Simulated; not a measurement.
# ZnO: Hf on a Zn site

What does Hf on a Zn site do to the electrons of ZnO (P6_3mc host)? The defect is relaxed in a supercell and its densities are compared with the perfect crystal's.

Computed with an electronic-structure code (DFT PBE, scalar-relativistic, plane waves, PAW, unless a step's input says otherwise).

**1. The structure to begin with**

Symmetry: P6_3mc, No. 186, hexagonal system. The conventional cell has a = 3.249 Å, b = 3.249 Å, c = 5.206 Å, α = 90.00°, β = 90.00°, γ = 120.00°. Zn (site symmetry 3m) is surrounded by 4 O at 1.97 to 1.98 Å. O (site symmetry 3m) has 4 Zn at 1.97 to 1.98 Å in its first shell of neighbours.

As a file:

```cif
data_structure
_symmetry_space_group_name_H-M 'P6_3mc'
_symmetry_Int_Tables_number 186
_cell_length_a 3.2493
_cell_length_b 3.2493
_cell_length_c 5.2057
_cell_angle_alpha 90.000
_cell_angle_beta 90.000
_cell_angle_gamma 120.000
_cell_volume 47.60
loop_
_atom_site_label
_atom_site_type_symbol
_atom_site_symmetry_multiplicity
_atom_site_Wyckoff_symbol
_atom_site_fract_x
_atom_site_fract_y
_atom_site_fract_z
_atom_site_occupancy
Zn1 Zn 2 b 0.33333 0.66667 0.50000 1
O1 O 2 b 0.66667 0.33333 0.62099 1
```

The runs take a perfect supercell of 48 atoms; the defect goes to fractional position (0.417, 0.250, 0.167).

**2. The perfect supercell**

The input, input.yaml:

```yaml
crystal:
  lattice:
    - [-4.873962, 2.813983, 5.205709]
    - [4.873962, -2.813983, 5.205709]
    - [4.873962, 8.44195, -5.205709]
  atoms:
    - { symbol: Zn, position: [0.416666, 0.25, 0.166667] }
    - { symbol: Zn, position: [0.916666, 0.75, 0.166667] }
    - { symbol: Zn, position: [0.75, 0.083334, 0.333333] }
    - { symbol: Zn, position: [0.25, 0.583334, 0.333333] }
    - { symbol: Zn, position: [0.083333, 0.916667, 0.5] }
    - { symbol: Zn, position: [0.583333, 0.416667, 0.5] }
    - { symbol: Zn, position: [0.416666, 0.75, 0.666667] }
    - { symbol: Zn, position: [0.916666, 0.25, 0.666667] }
    - { symbol: Zn, position: [0.75, 0.583334, 0.833333] }
    - { symbol: Zn, position: [0.25, 0.083334, 0.833333] }
    - { symbol: Zn, position: [0.083333, 0.416667, 0.0] }
    - { symbol: Zn, position: [0.583333, 0.916667, 0.0] }
    - { symbol: Zn, position: [0.0, 0.166666, 0.166667] }
    - { symbol: Zn, position: [0.5, 0.666666, 0.166667] }
    - { symbol: Zn, position: [0.333334, 0.0, 0.333333] }
    - { symbol: Zn, position: [0.833334, 0.5, 0.333333] }
    - { symbol: Zn, position: [0.666667, 0.833333, 0.5] }
    - { symbol: Zn, position: [0.166667, 0.333333, 0.5] }
    - { symbol: Zn, position: [0.0, 0.666666, 0.666667] }
    - { symbol: Zn, position: [0.5, 0.166666, 0.666667] }
    - { symbol: Zn, position: [0.333334, 0.5, 0.833333] }
    - { symbol: Zn, position: [0.833334, 0.0, 0.833333] }
    - { symbol: Zn, position: [0.666667, 0.333333, 0.0] }
    - { symbol: Zn, position: [0.166667, 0.833333, 0.0] }
    - { symbol: O, position: [0.189505, 0.356171, 0.166667] }
    - { symbol: O, position: [0.689505, 0.856171, 0.166667] }
    - { symbol: O, position: [0.522839, 0.189505, 0.333333] }
    - { symbol: O, position: [0.022839, 0.689505, 0.333333] }
    - { symbol: O, position: [0.856172, 0.022838, 0.5] }
    - { symbol: O, position: [0.356172, 0.522838, 0.5] }
    - { symbol: O, position: [0.189505, 0.856171, 0.666667] }
    - { symbol: O, position: [0.689505, 0.356171, 0.666667] }
    - { symbol: O, position: [0.522839, 0.689505, 0.833333] }
    - { symbol: O, position: [0.022839, 0.189505, 0.833333] }
    - { symbol: O, position: [0.856172, 0.522838, 0.0] }
    - { symbol: O, position: [0.356172, 0.022838, 0.0] }
    - { symbol: O, position: [0.606171, 0.439505, 0.166667] }
    - { symbol: O, position: [0.106171, 0.939505, 0.166667] }
    - { symbol: O, position: [0.939505, 0.272839, 0.333333] }
    - { symbol: O, position: [0.439505, 0.772839, 0.333333] }
    - { symbol: O, position: [0.272838, 0.106172, 0.5] }
    - { symbol: O, position: [0.772838, 0.606172, 0.5] }
    - { symbol: O, position: [0.606171, 0.939505, 0.666667] }
    - { symbol: O, position: [0.106171, 0.439505, 0.666667] }
    - { symbol: O, position: [0.939505, 0.772839, 0.833333] }
    - { symbol: O, position: [0.439505, 0.272839, 0.833333] }
    - { symbol: O, position: [0.272838, 0.606172, 0.0] }
    - { symbol: O, position: [0.772838, 0.106172, 0.0] }
basis:
  ecutwfc: 420
  fft_grid_basis: typed
kpoints:
  mp_grid: { grid: [2, 2, 2] }
hamiltonian:
  xc: pbe
  pseudopotentials: { kind: paw }
scf:
  occupations: { method: gaussian, width: 0.05 }
output:
  forces: true
  stress: false
  eigenvalues: true
  bader: false
  write_density: true
  volumetric_format: npy
```

Started as:

```console
$ dft run input.yaml --threads 8 --pin off --max-ram 16384MiB --backend cpu --events-out ev --progress --plain --runs-dir out
```

The log of the run, shortened:

```text
Warning: the atoms were moved onto the symmetric positions of the space group found under crystal.symmetry.tolerance 1.0e-5 (fractional; no operation is sought that the atoms, as they stand in a round, miss by more than twice it, and no atom is moved by as much as it), and the run uses [...]
Warning: RAYON_NUM_THREADS=8 ignored (pool sized by the plan → 8); use --threads N
[...]
Pseudopotentials: kind: paw
Pseudopotential: Zn, paw, valence charge 12, recommended cutoff 420 eV (normal), Zn.paw
Pseudopotential: O, paw, valence charge 6, recommended cutoff 420 eV (normal), O.paw
Functional definition: PBE
[...]
Crystal: 48 atoms, lattice volume = 571.181 Å³
Basis set: ecut = 420 eV, 11191 PW (Γ), exchange–correlation on 108×108×150 points (8 copies of the dense FFT grid, shifted against one another)
[...]
SCF iter   1: F=—  HF=-93283.938347 eV  |F-HF|=—  |Δ(HF+E_count)|=         —  Δρ=7.28e-4  dr2=1.11e-3  ethr=1.77e-3  ⟨swp⟩=6.0  Hψ=4956  notcnv=0  defer=11
[...]
SCF iter   7: F=-93283.956282 eV  HF=-93283.956282 eV  |F-HF|=4.30e-8  |Δ(HF+E_count)|=   1.83e-6  Δρ=2.30e-6  dr2=3.06e-8  ethr=2.31e-11  ⟨swp⟩=8.0  Hψ=6487  notcnv=0
[...]
SCF converged after 7 iterations
Free energy (F): -93283.956282 eV
[...]
E sigma→0 (E₀):  -93283.956282 eV
Fermi energy:    7.627239 eV
[...]
--- Forces (eV/Å), atoms counted from 1 ---
  atom   1  Zn     0.00005795    -0.00003346    -0.07049856
  atom   2  Zn     0.00005795    -0.00003346    -0.07049856
  atom   3  Zn     0.00005795    -0.00003346    -0.07049856
  atom   4  Zn     0.00005795    -0.00003346    -0.07049856
  atom   5  Zn     0.00005795    -0.00003346    -0.07049856
  atom   6  Zn     0.00005795    -0.00003346    -0.07049856
  atom   7  Zn     0.00005795    -0.00003346    -0.07049856
  atom   8  Zn     0.00005795    -0.00003346    -0.07049856
[...]
--- Band table (eV; the first three rows and the last of 5) ---
[...]
```

It took 7.4 s on 8 threads of Arm Neoverse V2, shared host; peak memory 3.5 GiB.

**3. Relaxing the defect cell**

Atoms within 3.2 Å of the site are nudged at random by about 0.03 Å, and the nearest get small starting moments, so that symmetry and spin can break.

Edit input.yaml of step 2 so:

```diff
@@ -6,3 +6,3 @@
   atoms:
-    - { symbol: Zn, position: [0.416666, 0.25, 0.166667] }
+    - { symbol: Hf, position: [0.4222942351, 0.2564719256, 0.1711575272], spin: 0.5 }
     - { symbol: Zn, position: [0.916666, 0.75, 0.166667] }
@@ -30,5 +30,5 @@
     - { symbol: Zn, position: [0.166667, 0.833333, 0.0] }
-    - { symbol: O, position: [0.189505, 0.356171, 0.166667] }
+    - { symbol: O, position: [0.1867924818, 0.3516595125, 0.1638475105], spin: 0.5 }
     - { symbol: O, position: [0.689505, 0.856171, 0.166667] }
-    - { symbol: O, position: [0.522839, 0.189505, 0.333333] }
+    - { symbol: O, position: [0.5198622719, 0.1913106202, 0.3333594127], spin: 0.5 }
     - { symbol: O, position: [0.022839, 0.689505, 0.333333] }
@@ -41,4 +41,4 @@
     - { symbol: O, position: [0.856172, 0.522838, 0.0] }
-    - { symbol: O, position: [0.356172, 0.022838, 0.0] }
-    - { symbol: O, position: [0.606171, 0.439505, 0.166667] }
+    - { symbol: O, position: [0.3490223301, 0.0201688684, -0.0024064788], spin: 0.5 }
+    - { symbol: O, position: [0.6047060197, 0.4454507009, 0.1686818202], spin: 0.5 }
     - { symbol: O, position: [0.106171, 0.939505, 0.166667] }
@@ -54,2 +54,4 @@
     - { symbol: O, position: [0.772838, 0.106172, 0.0] }
+magnetization:
+  spin_polarized: true
 basis:
@@ -67,5 +69,10 @@
   stress: false
-  eigenvalues: true
+  eigenvalues: false
   bader: false
-  write_density: true
+  write_density: false
   volumetric_format: npy
+  populations: true
+relax:
+  adjacent_minimum: "off"
+  max_steps: 30
+  f_tol: 0.05
```

Started as:

```console
$ dft run input.yaml --threads 8 --pin off --max-ram 16384MiB --backend cpu --events-out ev --progress --plain --runs-dir out
```

The log of the run:

```text
settings of this run that can trade accuracy for cost: output.eigenvalues: false. Do not mix this run's numbers with those of runs without the same settings; the input reference describes each key
Warning: RAYON_NUM_THREADS=8 ignored (pool sized by the plan → 8); use --threads N
Engine: dft, aarch64-unknown-linux-gnu
[... 1 set-up line as earlier in the session ...]
Pseudopotential: Hf, paw, valence charge 26, recommended cutoff 420 eV (normal), Hf.paw
[... 3 set-up lines as earlier in the session ...]
  parameter kappa = 0.804
  parameter beta = 0.06672455060314922
  exchange = pbe_x(kappa = kappa, mu = beta*pi^2/3)
  correlation = pbe_c(beta = beta)
Crystal: 48 atoms, lattice volume = 571.181 Å³
Basis set: ecut = 420 eV, 11191 PW (Γ), exchange–correlation on 108×108×150 points (8 copies of the dense FFT grid, shifted against one another)
Bands: 273, of which v1, the nominal top of the filled ones, is band 223 counted from 1 (222 counted from 0)
Symmetry: 1 space group operations
Space group: P1 (ITA 1), of the structure as read, at distance tolerance 8.3e-5 Å
Magnetic group: BNS 1.1 (UNI 1), of the structure as read, at distance tolerance 8.3e-5 Å
k-points: 8
Non-local potential: Hf, projectors of the file, l = 0: 3, l = 1: 2, l = 2: 2, l = 3: 3
Non-local potential: Zn, projectors of the file, l = 0: 2, l = 1: 2, l = 2: 3, l = 3: 1
Non-local potential: O, projectors of the file, l = 0: 2, l = 1: 2, l = 2: 1
PAW form: soft (Blöchl's): semilocal exchange-correlation on the pseudo side does not see the compensation charge
PAW one-centre angular grid: Hf, 590 points (default); XC on 64 Gauss nodes
PAW one-centre angular grid: Zn, 590 points (default); XC on 64 Gauss nodes
PAW one-centre angular grid: O, 110 points (default); XC on 64 Gauss nodes
Initial density: superposition of atomic densities (chi_scale 0.1, normalization cell, long waves kept (reshape's long-wave potential 0.45 eV rms))
Starting moments: Σ|m| = 2.5 μB on 5 of 48 sites
Initial wavefunctions: pseudopotential atomic-orbital guess
Functional: x = pbe(κ = 0.804, μ = 0.2195149727645171), c = pbe(β = 0.06672455060314922)
SCF iter   1: F=—  HF=-105695.433155 eV  |F-HF|=—  |Δ(HF+E_count)|=         —  Δρ=5.55e-2 (↑5.55e-2 ↓5.12e-2)  dr2=5.95e1  dr2_m=4.75e-1  M=0.901 μB ∫|m|=1.004 μB  β_m=0.30  ethr=3.10e-3  ⟨swp⟩=5.9  Hψ=16757  notcnv=0  defer=10
Mixer restart at iter 1: flushing history
preconditioner: auto → Kerker (q_TF=auto, 2.618 Å⁻¹)  [metal: Δε(μ)=0.004 eV  Ē_g=13.821 eV  σ=0.050 eV  W_gap=0.05  n_scr=172 (ndim 8)  ℏωp=32.5 eV  f_vac=0.000  D(μ)=19.48/eV (n_scr^D=134)]
spin=Collinear: Kerker preconditioning applied to the charge; magnetization (m = ρ↑ − ρ↓) channel mixes plain (no charge-response kernel on spin).
SCF iter   2: F=—  HF=-105688.105280 eV  |F-HF|=—  |Δ(HF+E_count)|=    7.33e0  Δρ=3.13e-2 (↑3.13e-2 ↓3.01e-2)  dr2=2.63e1  dr2_m=3.14e-1  M=0.559 μB ∫|m|=0.805 μB  β_m=0.46  ethr=3.10e-3  ⟨swp⟩=3.0  Hψ=8758  notcnv=0  defer=692
SCF iter   3: F=—  HF=-105686.426739 eV  |F-HF|=—  |Δ(HF+E_count)|=    1.68e0  Δρ=1.40e-2 (↑1.07e-2 ↓1.40e-2)  dr2=6.61e0  dr2_m=8.34e-2  M=0.250 μB ∫|m|=0.470 μB  β_m=0.54  ethr=3.10e-3  ⟨swp⟩=2.7  Hψ=8732  notcnv=0  defer=675
SCF iter   4: F=—  HF=-105687.165704 eV  |F-HF|=—  |Δ(HF+E_count)|=   7.39e-1  Δρ=5.45e-3 (↑5.27e-3 ↓5.45e-3)  dr2=1.39e0  dr2_m=1.97e-2  M=0.010 μB ∫|m|=0.139 μB  β_m=0.77  ethr=1.48e-3  ⟨swp⟩=2.2  Hψ=8314  notcnv=0  defer=673
SCF iter   5: F=—  HF=-105687.622745 eV  |F-HF|=—  |Δ(HF+E_count)|=   4.57e-1  Δρ=2.12e-3 (↑2.08e-3 ↓2.12e-3)  dr2=4.31e-1  dr2_m=2.45e-4  M=0.005 μB ∫|m|=0.024 μB  β_m=0.87  ethr=3.12e-4  ⟨swp⟩=2.1  Hψ=8462  notcnv=0  defer=685
SCF iter   6: F=—  HF=-105687.568092 eV  |F-HF|=—  |Δ(HF+E_count)|=   5.47e-2  Δρ=1.26e-3 (↑1.26e-3 ↓1.25e-3)  dr2=1.28e-1  dr2_m=3.45e-4  M=0.002 μB ∫|m|=0.021 μB  β_m=0.89  ethr=9.66e-5  ⟨swp⟩=2.0  Hψ=8018  notcnv=0  defer=688
[... 114 lines left out ...]
    - { symbol: Zn, position: [-0.0026300417820909277, 0.6618273032022011, 0.6638144720867079] }
    - { symbol: Zn, position: [0.500242677320149, 0.16470913893947725, 0.6695765533052634] }
    - { symbol: Zn, position: [0.33115323388977097, 0.49589803215040484, 0.8301029549833603] }
    - { symbol: Zn, position: [0.8310474256180864, -0.001223446576115753, 0.8324403945519191] }
    - { symbol: Zn, position: [0.6684987912696291, 0.33928691888171164, -0.003026684946801972] }
    - { symbol: Zn, position: [0.15754938999745943, 0.8155336698390533, -0.008899531543160533] }
    - { symbol: O, position: [0.18786305092658553, 0.3602865901198836, 0.1666807077689587] }
    - { symbol: O, position: [0.6943755294986778, 0.8617493634760472, 0.1666993941140325] }
    - { symbol: O, position: [0.5283425659445605, 0.18988093311548024, 0.33722510119660765] }
    - { symbol: O, position: [0.019719965824412766, 0.6956894671191938, 0.3287943108279857] }
    - { symbol: O, position: [0.8570136406516886, 0.023258741009059863, 0.5045403572005975] }
    - { symbol: O, position: [0.35461252967624646, 0.518574620935425, 0.495856108831926] }
    - { symbol: O, position: [0.18737740296473515, 0.8506095347100595, 0.6632493941812694] }
    - { symbol: O, position: [0.6908232183358551, 0.35404852965831146, 0.6701393105948995] }
    - { symbol: O, position: [0.5191675811158787, 0.6854186152198724, 0.8288530597411872] }
    - { symbol: O, position: [0.02544016778326147, 0.18940827935220128, 0.8375367096554498] }
    - { symbol: O, position: [0.8576127112534575, 0.5335864407218468, 0.004590168251873777] }
    - { symbol: O, position: [0.3577859754578413, 0.01934892743268002, -0.003842331245104691] }
    - { symbol: O, position: [0.5906985156422686, 0.4249600650597351, 0.16669457532073415] }
    - { symbol: O, position: [0.13315332537022012, 0.9661913578796972, 0.16669634952040285] }
    - { symbol: O, position: [0.9369121869157762, 0.2793638070355159, 0.3347092581464607] }
    - { symbol: O, position: [0.4440277408475929, 0.7691813875969201, 0.3327931608044524] }
    - { symbol: O, position: [0.27441621966578855, 0.10927929930964186, 0.5033740242062694] }
    - { symbol: O, position: [0.7694242938873044, 0.6028728505148323, 0.49773789248900907] }
    - { symbol: O, position: [0.6048738758422489, 0.9381994616737412, 0.6671867001113335] }
    - { symbol: O, position: [0.10438584156279215, 0.437704836310755, 0.6661978812280704] }
    - { symbol: O, position: [0.9377295898716702, 0.7725951353628862, 0.8300104915272489] }
    - { symbol: O, position: [0.4383693413678974, 0.27182707584382504, 0.8356518558550975] }
    - { symbol: O, position: [0.2779340963116488, 0.6030846100659842, 0.0005945921797928799] }
    - { symbol: O, position: [0.7688795127420627, 0.11133566581095328, -0.0013250175920527796] }
--- Löwdin populations: 48 sites ---
  site symbol       q [e]    m [muB]
     0     Hf     24.7870    -0.0000
     1     Zn     10.6736    -0.0000
     2     Zn     10.6139    -0.0000
     3     Zn     10.6109    -0.0000
     4     Zn     10.6240    -0.0000
     5     Zn     10.5934    -0.0000
     6     Zn     10.6049    -0.0000
     7     Zn     10.6049    -0.0000
     8     Zn     10.6240    -0.0000
     9     Zn     10.5934    -0.0000
    10     Zn     10.6109    -0.0000
    11     Zn     10.6139    -0.0000
    12     Zn     10.6211    -0.0000
    13     Zn     10.6149    -0.0000
    14     Zn     10.6224     0.0000
    15     Zn     10.6081    -0.0000
    16     Zn     10.6039    -0.0000
    17     Zn     10.6076    -0.0000
    18     Zn     10.6043    -0.0000
    19     Zn     10.6043    -0.0000
    20     Zn     10.6039    -0.0000
    21     Zn     10.6076    -0.0000
    22     Zn     10.6081    -0.0000
    23     Zn     10.6224     0.0000
    24      O      6.9923     0.0000
    25      O      7.2522     0.0000
    26      O      6.9893     0.0000
    27      O      7.2538    -0.0000
    28      O      7.2622    -0.0000
    29      O      7.2601    -0.0000
    30      O      7.2618    -0.0000
    31      O      7.2618    -0.0000
    32      O      7.2622     0.0000
    33      O      7.2601    -0.0000
    34      O      7.2538    -0.0000
    35      O      6.9893     0.0000
    36      O      6.9815    -0.0000
    37      O      7.2196    -0.0000
    38      O      7.2606    -0.0000
    39      O      7.2608    -0.0000
    40      O      7.2602    -0.0000
    41      O      7.2635     0.0000
    42      O      7.2631    -0.0000
    43      O      7.2631    -0.0000
    44      O      7.2602    -0.0000
    45      O      7.2635     0.0000
    46      O      7.2608    -0.0000
    47      O      7.2606    -0.0000
  spilling = 0.008970 (of n_electrons = 446.000000)
settings of this run that can trade accuracy for cost: output.eigenvalues: false. Do not mix this run's numbers with those of runs without the same settings; the input reference describes each key
```

Wall time 3.7 min (8 threads of Arm Neoverse V2, shared host); peak memory 6.1 GiB.

```tsv
step	energy from step 1 (eV)	largest force component (eV/Å)
1	0.000	1.183
2	-0.404	0.851
3	-0.658	0.665
4	-0.729	0.661
5	-0.751	0.208
6	-0.766	0.043
7	-0.766	0.043
```

[end of part 1 of 4]
